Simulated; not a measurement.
# TiO2: properties at the relaxed cell, part 2 of 3

This session takes TiO2 and sets out to compare with the cell as listed, compute the optical spectrum and measure the bulk modulus from energies at several volumes.

DFT r2SCAN, scalar-relativistic, plane waves, PAW. Earlier steps stand in the parts before.

## (5) Point at V/V0 = 0.97

input.yaml

```yaml
crystal:
  lattice:
    - [4.7554837794, 0.0, -0.0016394322]
    - [0.0, 4.8169652068, 0.0]
    - [-0.8543188514, 0.0, 4.9160960453]
  atoms:
    - { symbol: Ti, position: [0.2770023645, 0.4455126414, 0.7145424965] }
    - { symbol: Ti, position: [0.7229976355, 0.9455126414, 0.7854575035] }
    - { symbol: Ti, position: [0.7229976355, 0.5544873586, 0.2854575035] }
    - { symbol: Ti, position: [0.2770023645, 0.0544873586, 0.2145424965] }
    - { symbol: O, position: [0.4463054598, 0.7420254003, 0.9633571886] }
    - { symbol: O, position: [0.5536945402, 0.2420254003, 0.5366428114] }
    - { symbol: O, position: [0.5536945402, 0.2579745997, 0.0366428114] }
    - { symbol: O, position: [0.4463054598, 0.7579745997, 0.4633571886] }
    - { symbol: O, position: [0.0635040139, 0.3223115323, 0.3522448144] }
    - { symbol: O, position: [0.9364959861, 0.8223115323, 0.1477551856] }
    - { symbol: O, position: [0.9364959861, 0.6776884677, 0.6477551856] }
    - { symbol: O, position: [0.0635040139, 0.1776884677, 0.8522448144] }
basis:
  ecutwfc: 500
kpoints:
  mp_grid: { grid: [6, 6, 6] }
hamiltonian:
  xc: r2scan
scf:
  occupations: { method: gaussian, width: 0.02 }
output:
  forces: true
  stress: true
  eigenvalues: true
relax:
  adjacent_minimum: "off"
  f_tol: 0.01
  max_steps: 30
  cell: { stress_tol: 0.1, fix: [volume] }
```

Run with:

```
$ dft run input.yaml --threads 2 --pin off --max-ram 5120MiB --backend cpu --events-out ev --progress --plain --runs-dir out
```

What it wrote:

```text
Warning: RAYON_NUM_THREADS=2 ignored (pool sized by the plan → 2); use --threads N
Engine: dft, x86_64-unknown-linux-gnu
Pseudopotentials: kind: paw
Pseudopotential: Ti, paw, valence charge 12, recommended cutoff 500 eV (meta_gga), Ti.paw
Pseudopotential: O, paw, valence charge 6, recommended cutoff 500 eV (meta_gga), O.paw
Functional definition: r2SCAN
  parameter k0 = 0.174
  parameter k1 = 0.065
  parameter a1 = 4.9479
  exchange = r2scan_x(k0 = k0, k1 = k1, a1 = a1)
  correlation = r2scan_c
Crystal: 12 atoms, lattice volume = 112.606 Å³
Basis set: ecut = 500 eV, 2881 PW (Γ), exchange–correlation on 144×144×160 points (64 copies of the dense FFT grid, shifted against one another)
Bands: 60, of which v1, the nominal top of the filled ones, is band 48 counted from 1 (47 counted from 0)
Symmetry: 4 space group operations
Space group: P21/c (ITA 14), of the structure as read, at distance tolerance 4.8e-5 Å
k-points: 80 of 216
Non-local potential: Ti, projectors of the file, l = 0: 3, l = 1: 2, l = 2: 3, l = 3: 1
Non-local potential: O, projectors of the file, l = 0: 2, l = 1: 2, l = 2: 1
PAW form: soft (Blöchl's): semilocal exchange-correlation on the pseudo side does not see the compensation charge
PAW frozen core: Ti, regenerated for the run's functional (the file was generated under x = pbe(κ = 0.804, μ = 0.2195149727645171), c = pbe(β = 0.06672455060314922))
PAW frozen core: O, regenerated for the run's functional (the file was generated under x = pbe(κ = 0.804, μ = 0.2195149727645171), c = pbe(β = 0.06672455060314922))
PAW one-centre angular grid: Ti, 590 points (default); XC on 160 Gauss nodes
PAW one-centre angular grid: O, 302 points (default); XC on 160 Gauss nodes
Initial density: superposition of atomic densities (neutral atoms: chi_scale 0, normalization atom), corrected by the library's trained network
Initial wavefunctions: pseudopotential atomic-orbital guess
Functional: x = r2scan, c = r2scan; τ floored in thin density (d = 2e-4 eV/Å³)
SCF iter   1: F=—  HF=-14584.535194 eV  |F-HF|=—  |Δ(HF+E_count)|=         —  Δρ=2.65e-2  dr2=8.95e-1  dr2_τ=8.35e-1  ethr=1.77e-3  ⟨swp⟩=6.0  Hψ=18099  notcnv=0  defer=5
preconditioner: auto → Resta (q_TF=auto, 2.657 Å⁻¹)  ε∞=7.3  [insulator: Δε(μ)=3.170 eV  Ē_g=11.197 eV  σ=0.020 eV  W_gap=1.00  n_scr=30 (ndim 8)  ℏωp=28.0 eV  f_vac=0.020  D(μ)=0.00/eV (n_scr^D=0)  ε∞_Penn≈7.3]
SCF iter   2: F=—  HF=-14584.747973 eV  |F-HF|=—  |Δ(HF+E_count)|=   2.13e-1  Δρ=1.18e-2  dr2=7.04e-2  dr2_τ=4.57e-2  ethr=9.33e-4  ⟨swp⟩=3.1  Hψ=9842  notcnv=0  defer=494
SCF iter   3: F=—  HF=-14584.742938 eV  |F-HF|=—  |Δ(HF+E_count)|=   5.03e-3  Δρ=4.47e-3  dr2=1.15e-2  dr2_τ=1.23e-3  ethr=7.33e-5  ⟨swp⟩=2.0  Hψ=7288  notcnv=0  defer=494
SCF iter   4: F=—  HF=-14584.744689 eV  |F-HF|=—  |Δ(HF+E_count)|=   1.75e-3  Δρ=1.33e-3  dr2=1.26e-3  dr2_τ=2.43e-4  ethr=1.20e-5  ⟨swp⟩=2.0  Hψ=6685  notcnv=0  defer=494
SCF iter   5: F=—  HF=-14584.744715 eV  |F-HF|=—  |Δ(HF+E_count)|=   2.61e-5  Δρ=3.67e-4  dr2=1.11e-4  dr2_τ=2.09e-5  ethr=1.31e-6  ⟨swp⟩=2.0  Hψ=7103  notcnv=0  defer=494
SCF iter   6: F=—  HF=-14584.744713 eV  |F-HF|=—  |Δ(HF+E_count)|=   2.88e-6  Δρ=1.17e-4  dr2=2.42e-5  dr2_τ=1.86e-6  ethr=1.16e-7  ⟨swp⟩=2.0  Hψ=6858  notcnv=0  defer=494
SCF iter   7: F=—  HF=-14584.744714 eV  |F-HF|=—  |Δ(HF+E_count)|=   1.03e-6  Δρ=3.18e-5  dr2=1.44e-6  dr2_τ=6.39e-8  ethr=2.52e-8  ⟨swp⟩=2.0  Hψ=6385  notcnv=0  defer=494
SCF iter   8: F=—  HF=-14584.744714 eV  |F-HF|=—  |Δ(HF+E_count)|=   1.52e-7  Δρ=9.97e-6  dr2=1.29e-7  dr2_τ=7.49e-9  ethr=1.50e-9  ⟨swp⟩=2.0  Hψ=6324  notcnv=0  defer=494
SCF iter   9: F=-14584.744714 eV  HF=-14584.744714 eV  |F-HF|=1.27e-10  |Δ(HF+E_count)|=   4.10e-9  Δρ=1.39e-6  dr2=2.33e-9  dr2_τ=1.65e-10  ethr=1.04e-10  ⟨swp⟩=10.1  Hψ=19261  notcnv=0
SCF 1 converged in 9 iterations: F = -14584.744714 eV  dr2 = 2.33e-9
relax step   1: F+E_penalty+E_count = -14584.74471373 eV  Δ(F+E_penalty+E_count) = +0.000e0 eV  max|allowed force component| = 1.809e-1 eV/Å  Δτ_max = 0.0000 Å  P = +8.686 GPa  Ω = 112.606 Å³  fix = [volume]  reactions: volume +8.686 GPa  (9 SCF iters, dr2 threshold 1.00e-7 eV, accepted)
Basis set: ecut = 500 eV, 2875 PW (Γ), exchange–correlation on 144×144×160 points (64 copies of the dense FFT grid, shifted against one another)
Initial density: handed on by an earlier stage of this run
Initial wavefunctions: those handed on with the density
iter 1 solved again at ethr=1.36e-6 eV; its pass at ethr=3.10e-3 eV (dr2=1.31e-3 eV) is discarded
SCF iter   1: F=—  HF=-14584.750920 eV  |F-HF|=—  |Δ(HF+E_count)|=         —  Δρ=1.34e-3  dr2=1.15e-3  dr2_τ=2.95e-2  ethr=1.36e-6  ⟨swp⟩=2.7  Hψ=22550  notcnv=0  defer=2
preconditioner: auto → Resta (q_TF=auto, 2.657 Å⁻¹)  ε∞=7.7  [insulator: Δε(μ)=2.744 eV  Ē_g=10.779 eV  σ=0.020 eV  W_gap=1.00  n_scr=30 (ndim 8)  ℏωp=28.0 eV  f_vac=0.021  D(μ)=0.00/eV (n_scr^D=0)  ε∞_Penn≈7.7]
SCF iter   2: F=—  HF=-14584.753327 eV  |F-HF|=—  |Δ(HF+E_count)|=   2.41e-3  Δρ=6.92e-4  dr2=3.03e-4  dr2_τ=4.64e-5  ethr=1.20e-6  ⟨swp⟩=2.2  Hψ=9077  notcnv=0  defer=1
SCF iter   3: F=—  HF=-14584.753340 eV  |F-HF|=—  |Δ(HF+E_count)|=   1.27e-5  Δρ=3.16e-4  dr2=7.82e-5  dr2_τ=1.08e-5  ethr=3.16e-7  ⟨swp⟩=2.4  Hψ=7008  notcnv=0  defer=1
SCF iter   4: F=—  HF=-14584.753350 eV  |F-HF|=—  |Δ(HF+E_count)|=   1.08e-5  Δρ=1.33e-4  dr2=1.53e-5  dr2_τ=2.56e-6  ethr=8.14e-8  ⟨swp⟩=2.0  Hψ=7374  notcnv=0  defer=1
SCF iter   5: F=—  HF=-14584.753351 eV  |F-HF|=—  |Δ(HF+E_count)|=   5.52e-8  Δρ=4.92e-5  dr2=1.27e-6  dr2_τ=1.84e-7  ethr=1.59e-8  ⟨swp⟩=2.0  Hψ=6872  notcnv=0
SCF iter   6: F=-14584.753351 eV  HF=-14584.753351 eV  |F-HF|=1.10e-7  |Δ(HF+E_count)|=   9.37e-7  Δρ=1.37e-5  dr2=1.92e-7  dr2_τ=2.91e-8  ethr=1.25e-9  ⟨swp⟩=6.5  Hψ=18983  notcnv=0
SCF 2 converged in 6 iterations: F = -14584.753351 eV  dr2 = 1.92e-7
relax step   2: F+E_penalty+E_count = -14584.75335134 eV  Δ(F+E_penalty+E_count) = -8.638e-3 eV  max|allowed force component| = 1.136e-1 eV/Å  Δτ_max = 0.0114 Å  P = +8.023 GPa  Ω = 112.606 Å³  energy of the carried Pulay correction = +6.205e-17 eV  fix = [volume]  reactions: volume +8.023 GPa  (6 SCF iters, dr2 threshold 1.20e-6 eV, accepted)
Basis set: ecut = 500 eV, 2877 PW (Γ), exchange–correlation on 144×144×160 points (64 copies of the dense FFT grid, shifted against one another)
iter 1 solved again at ethr=2.13e-6 eV; its pass at ethr=3.10e-3 eV (dr2=2.05e-3 eV) is discarded
SCF iter   1: F=—  HF=-14584.757973 eV  |F-HF|=—  |Δ(HF+E_count)|=         —  Δρ=1.64e-3  dr2=1.99e-3  dr2_τ=4.07e-2  ethr=2.13e-6  ⟨swp⟩=3.1  Hψ=20016  notcnv=0  defer=8
preconditioner: auto → Resta (q_TF=auto, 2.657 Å⁻¹)  ε∞=7.8  [insulator: Δε(μ)=2.721 eV  Ē_g=10.765 eV  σ=0.020 eV  W_gap=1.00  n_scr=30 (ndim 8)  ℏωp=28.0 eV  f_vac=0.021  D(μ)=0.00/eV (n_scr^D=0)  ε∞_Penn≈7.8]
SCF iter   2: F=—  HF=-14584.760410 eV  |F-HF|=—  |Δ(HF+E_count)|=   2.44e-3  Δρ=9.32e-4  dr2=6.82e-4  dr2_τ=6.15e-5  ethr=2.07e-6  ⟨swp⟩=2.2  Hψ=8337  notcnv=0
SCF iter   3: F=—  HF=-14584.760383 eV  |F-HF|=—  |Δ(HF+E_count)|=   2.67e-5  Δρ=4.02e-4  dr2=1.34e-4  dr2_τ=2.83e-5  ethr=7.11e-7  ⟨swp⟩=2.0  Hψ=7304  notcnv=0
SCF iter   4: F=—  HF=-14584.760394 eV  |F-HF|=—  |Δ(HF+E_count)|=   1.07e-5  Δρ=1.28e-4  dr2=8.08e-6  dr2_τ=1.49e-6  ethr=1.39e-7  ⟨swp⟩=2.0  Hψ=7357  notcnv=0
SCF iter   5: F=—  HF=-14584.760400 eV  |F-HF|=—  |Δ(HF+E_count)|=   5.93e-6  Δρ=5.12e-5  dr2=1.73e-6  dr2_τ=2.25e-7  ethr=8.42e-9  ⟨swp⟩=2.0  Hψ=7039  notcnv=0
SCF iter   6: F=—  HF=-14584.760401 eV  |F-HF|=—  |Δ(HF+E_count)|=   1.15e-6  Δρ=4.09e-5  dr2=1.76e-6  dr2_τ=1.74e-7  ethr=8.40e-10  ⟨swp⟩=7.8  Hψ=21066  notcnv=0
SCF iter   7: F=-14584.760400 eV  HF=-14584.760400 eV  |F-HF|=2.64e-8  |Δ(HF+E_count)|=   2.74e-7  Δρ=7.80e-6  dr2=5.73e-8  dr2_τ=2.10e-9  ethr=8.40e-10  ⟨swp⟩=2.8  Hψ=16886  notcnv=0
SCF 3 converged in 7 iterations: F = -14584.760400 eV  dr2 = 5.73e-8
relax step   3: F+E_penalty+E_count = -14584.76040035 eV  Δ(F+E_penalty+E_count) = -7.049e-3 eV  max|allowed force component| = 7.930e-2 eV/Å  Δτ_max = 0.0131 Å  P = +7.450 GPa  Ω = 112.606 Å³  fix = [volume]  reactions: volume +7.450 GPa  (7 SCF iters, dr2 threshold 8.07e-7 eV, accepted)
[... 10 lines left out ...]
relax step   4: F+E_penalty+E_count = -14584.76600623 eV  Δ(F+E_penalty+E_count) = -5.606e-3 eV  max|allowed force component| = 4.371e-2 eV/Å  Δτ_max = 0.0213 Å  P = +6.790 GPa  Ω = 112.606 Å³  energy of the carried Pulay correction = -4.654e-17 eV  fix = [volume]  reactions: volume +6.790 GPa  (7 SCF iters, dr2 threshold 3.93e-7 eV, accepted)
Basis set: ecut = 500 eV, 2871 PW (Γ), exchange–correlation on 144×144×160 points (64 copies of the dense FFT grid, shifted against one another)
iter 1 solved again at ethr=2.09e-5 eV; its pass at ethr=3.10e-3 eV (dr2=2.01e-2 eV) is discarded
SCF iter   1: F=—  HF=-14584.749831 eV  |F-HF|=—  |Δ(HF+E_count)|=         —  Δρ=5.44e-3  dr2=2.04e-2  dr2_τ=8.38e-1  ethr=2.09e-5  ⟨swp⟩=3.6  Hψ=24514  notcnv=0
preconditioner: auto → Resta (q_TF=auto, 2.657 Å⁻¹)  ε∞=7.8  [insulator: Δε(μ)=2.575 eV  Ē_g=10.712 eV  σ=0.020 eV  W_gap=1.00  n_scr=30 (ndim 8)  ℏωp=28.0 eV  f_vac=0.019  D(μ)=0.00/eV (n_scr^D=0)  ε∞_Penn≈7.8]
SCF iter   2: F=—  HF=-14584.771234 eV  |F-HF|=—  |Δ(HF+E_count)|=   2.14e-2  Δρ=3.19e-3  dr2=8.01e-3  dr2_τ=6.23e-4  ethr=2.09e-5  ⟨swp⟩=2.1  Hψ=8325  notcnv=0
SCF iter   3: F=—  HF=-14584.770991 eV  |F-HF|=—  |Δ(HF+E_count)|=   2.42e-4  Δρ=1.90e-3  dr2=3.02e-3  dr2_τ=4.82e-4  ethr=8.34e-6  ⟨swp⟩=2.1  Hψ=8094  notcnv=0
SCF iter   4: F=—  HF=-14584.770949 eV  |F-HF|=—  |Δ(HF+E_count)|=   4.17e-5  Δρ=6.17e-4  dr2=1.83e-4  dr2_τ=3.25e-5  ethr=3.14e-6  ⟨swp⟩=2.0  Hψ=7821  notcnv=0
SCF iter   5: F=—  HF=-14584.771115 eV  |F-HF|=—  |Δ(HF+E_count)|=   1.65e-4  Δρ=4.35e-4  dr2=8.56e-5  dr2_τ=1.21e-5  ethr=1.91e-7  ⟨swp⟩=2.2  Hψ=6434  notcnv=0
SCF iter   6: F=—  HF=-14584.771214 eV  |F-HF|=—  |Δ(HF+E_count)|=   9.89e-5  Δρ=1.57e-4  dr2=1.78e-5  dr2_τ=2.84e-6  ethr=8.92e-8  ⟨swp⟩=2.0  Hψ=7148  notcnv=0
SCF iter   7: F=—  HF=-14584.771219 eV  |F-HF|=—  |Δ(HF+E_count)|=   5.67e-6  Δρ=3.80e-5  dr2=7.53e-7  dr2_τ=8.00e-8  ethr=1.85e-8  ⟨swp⟩=2.0  Hψ=7360  notcnv=0
SCF iter   8: F=-14584.771220 eV  HF=-14584.771220 eV  |F-HF|=8.24e-9  |Δ(HF+E_count)|=   4.17e-7  Δρ=8.13e-6  dr2=6.61e-8  dr2_τ=5.73e-9  ethr=1.24e-10  ⟨swp⟩=3.6  Hψ=17930  notcnv=0
SCF 5 converged in 8 iterations: F = -14584.771220 eV  dr2 = 6.61e-8
relax step   5: F+E_penalty+E_count = -14584.77121976 eV  Δ(F+E_penalty+E_count) = -5.214e-3 eV  max|allowed force component| = 4.219e-2 eV/Å  Δτ_max = 0.0683 Å  P = +6.049 GPa  Ω = 112.606 Å³  energy of the carried Pulay correction = +3.103e-17 eV  fix = [volume]  reactions: volume +6.049 GPa  (8 SCF iters, dr2 threshold 1.19e-7 eV, accepted)
iter 1 solved again at ethr=1.37e-6 eV; its pass at ethr=3.10e-3 eV (dr2=1.32e-3 eV) is discarded
SCF iter   1: F=—  HF=-14584.762454 eV  |F-HF|=—  |Δ(HF+E_count)|=         —  Δρ=1.61e-3  dr2=1.38e-3  dr2_τ=3.27e-2  ethr=1.37e-6  ⟨swp⟩=3.7  Hψ=23212  notcnv=0  defer=6
preconditioner: auto → Resta (q_TF=auto, 2.657 Å⁻¹)  ε∞=7.8  [insulator: Δε(μ)=2.615 eV  Ē_g=10.712 eV  σ=0.020 eV  W_gap=1.00  n_scr=30 (ndim 8)  ℏωp=28.0 eV  f_vac=0.020  D(μ)=0.00/eV (n_scr^D=0)  ε∞_Penn≈7.8]
SCF iter   2: F=—  HF=-14584.771090 eV  |F-HF|=—  |Δ(HF+E_count)|=   8.64e-3  Δρ=8.83e-4  dr2=4.67e-4  dr2_τ=4.44e-5  ethr=1.37e-6  ⟨swp⟩=2.1  Hψ=9608  notcnv=0
SCF iter   3: F=—  HF=-14584.771076 eV  |F-HF|=—  |Δ(HF+E_count)|=   1.32e-5  Δρ=2.84e-4  dr2=6.38e-5  dr2_τ=1.00e-5  ethr=4.86e-7  ⟨swp⟩=2.0  Hψ=6962  notcnv=0
SCF iter   4: F=—  HF=-14584.771082 eV  |F-HF|=—  |Δ(HF+E_count)|=   5.47e-6  Δρ=1.26e-4  dr2=9.06e-6  dr2_τ=1.57e-6  ethr=6.64e-8  ⟨swp⟩=2.0  Hψ=6686  notcnv=0
SCF iter   5: F=—  HF=-14584.771085 eV  |F-HF|=—  |Δ(HF+E_count)|=   2.97e-6  Δρ=7.13e-5  dr2=2.52e-6  dr2_τ=3.30e-7  ethr=9.44e-9  ⟨swp⟩=2.0  Hψ=6483  notcnv=0
```

Wall time 6.9 min (2 threads of AMD EPYC (Zen 3), shared host).

It was stopped at the time limit.

[end of part 2 of 3]
